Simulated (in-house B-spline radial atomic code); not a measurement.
**Pu¹⁵⁺: excited configurations**

How much energy does it take to promote electrons of Pu¹⁵⁺ to other shells? Each configuration is solved by itself and compared with the reference.

The numbers are computed with in-house B-spline radial atomic code version 1 (Dirac-Hartree-Fock, average of configuration, Fermi nucleus, basis-set limit), except any that are marked as measured or tabulated.

### 1 Starting point

| Quantity | Value |
| --- | --- |
| element | plutonium (Z = 94) |
| charge | +15 |
| electrons | 79 |
| configuration | [Xe] 4f14 5d10 6s1 |
| Hamiltonian | Dirac-Coulomb |
| nucleus | Fermi, rms radius 5.895 fm |

Outer shells as boxes (Hund's rule):

[Xe] 4f14 5d10 6s1
```
[Xe] core
4f [↑↓][↑↓][↑↓][↑↓][↑↓][↑↓][↑↓]
5d [↑↓][↑↓][↑↓][↑↓][↑↓]
6s [↑ ]
```

The boxes draw the filling by Hund's rule, which heavy ions in jj coupling don't follow; these runs average over all states of the configuration.

Settings of the run:

```ini
Z = 94
electrons = 79.0
configuration = [Xe] 4f14 5d10 6s1
hamiltonian = dirac
method = hf
spin_polarised = False
nucleus = fermi
rms_radius = 5.8948
mass_number = 244
atomic_mass = 244.064204401
speed_of_light = 137.035999084
```

From the earlier run of the reference: total energy -29596.185219 hartree. Levels, eight at most:

| orbital | occupation | energy (eV) | <r> (bohr) |
| --- | --- | --- | --- |
| 4f5/2 | 6 | -727.45 | 0.3361 |
| 4f7/2 | 8 | -714.56 | 0.3412 |
| 5s1/2 | 2 | -631.06 | 0.6378 |
| 5p1/2 | 2 | -558.65 | 0.6590 |
| 5p3/2 | 4 | -491.69 | 0.7266 |
| 5d3/2 | 4 | -379.59 | 0.7868 |
| 5d5/2 | 6 | -368.89 | 0.8092 |
| 6s1/2 | 1 | -278.32 | 1.214 |

### 2 Configuration [Kr] 4d9 4f14 5s2 5p6 5d10 6s1 9f1

Settings of the run:

```ini
Z = 94
electrons = 79.0
configuration = [Kr] 4d9 4f14 5s2 5p6 5d10 6s1 9f1
hamiltonian = dirac
method = hf
spin_polarised = False
nucleus = fermi
rms_radius = 5.8948
mass_number = 244
atomic_mass = 244.064204401
speed_of_light = 137.035999084
```

### 3 [Xe] 4f13 5d10 6s1 8d1

Changes to the settings of step 2:

```diff
@@ -2,3 +2,3 @@
 electrons = 79.0
-configuration = [Kr] 4d9 4f14 5s2 5p6 5d10 6s1 9f1
+configuration = [Xe] 4f13 5d10 6s1 8d1
 hamiltonian = dirac
```

### 4 Configuration [Xe] 4f14 5d9 6s1 7s1

Changes to the settings of step 3:

```diff
@@ -2,3 +2,3 @@
 electrons = 79.0
-configuration = [Xe] 4f13 5d10 6s1 8d1
+configuration = [Xe] 4f14 5d9 6s1 7s1
 hamiltonian = dirac
```

### 5 Configuration [Kr] 4d9 4f14 5s2 5p6 5d10 6s1 7f1

Changes to the settings of step 4:

```diff
@@ -2,3 +2,3 @@
 electrons = 79.0
-configuration = [Xe] 4f14 5d9 6s1 7s1
+configuration = [Kr] 4d9 4f14 5s2 5p6 5d10 6s1 7f1
 hamiltonian = dirac
```

### 6 Run with [Kr] 4d10 4f14 5s2 5p5 5d10 6s1 10s1

Changes to the settings of step 5:

```diff
@@ -2,3 +2,3 @@
 electrons = 79.0
-configuration = [Kr] 4d9 4f14 5s2 5p6 5d10 6s1 7f1
+configuration = [Kr] 4d10 4f14 5s2 5p5 5d10 6s1 10s1
 hamiltonian = dirac
```

**Question.** How far above the reference does each configuration lie (order and size, in eV)?

As calculated:

| net move | configuration | energy above the reference (eV) | with Breit, QED, recoil (eV) | largest <r> (bohr) |
| --- | --- | --- | --- | --- |
| 5d → 7s | [Xe] 4f14 5d9 6s1 7s1 | 204.73 | 204.81 | 2.09 |
| 5p → 10s | [Kr] 4d10 4f14 5s2 5p5 5d10 6s1 10s1 | 452.11 | 451.36 | 5.44 |
| 4f → 8d | [Xe] 4f13 5d10 6s1 8d1 | 622.47 | 622.78 | 3.58 |
| 4d → 7f | [Kr] 4d9 4f14 5s2 5p6 5d10 6s1 7f1 | 1003.93 | 1002.88 | 2.89 |
| 4d → 9f | [Kr] 4d9 4f14 5s2 5p6 5d10 6s1 9f1 | 1049.21 | 1048.17 | 5.49 |

Quantum defects of the promoted electron, δ = n − ζ/√(−2ε) with ζ = 16 and ε its orbital energy in hartree:

| promotion | δ |
| --- | --- |
| 5d → 7s | 2.653 |
| 5p → 10s | 2.416 |
| 4f → 8d | 1.713 |
| 4d → 7f | 1.137 |
| 4d → 9f | 1.116 |

What this shows: The lowest of them is 5d → 7s at 204.73 eV and the highest 4d → 9f at 1049.21 eV. 4 of them lie more than 2 % above the ionisation threshold that Koopmans' theorem gives (278.32 eV), where such states can decay by emitting an electron. Of those tabulated, the defect is largest for 7s (2.65) and least for 9f (1.12). Two partly filled shells share a symmetry and can mix in the average, which may lower the energy, for: 5d → 7s; 5p → 10s. These are averages over configurations, without correlation, not spectroscopic levels.

Run times: 6 timed runs behind this took 1.2 to 1.4 s of wall time each (median 1.3 s), on one thread (processor not recorded).
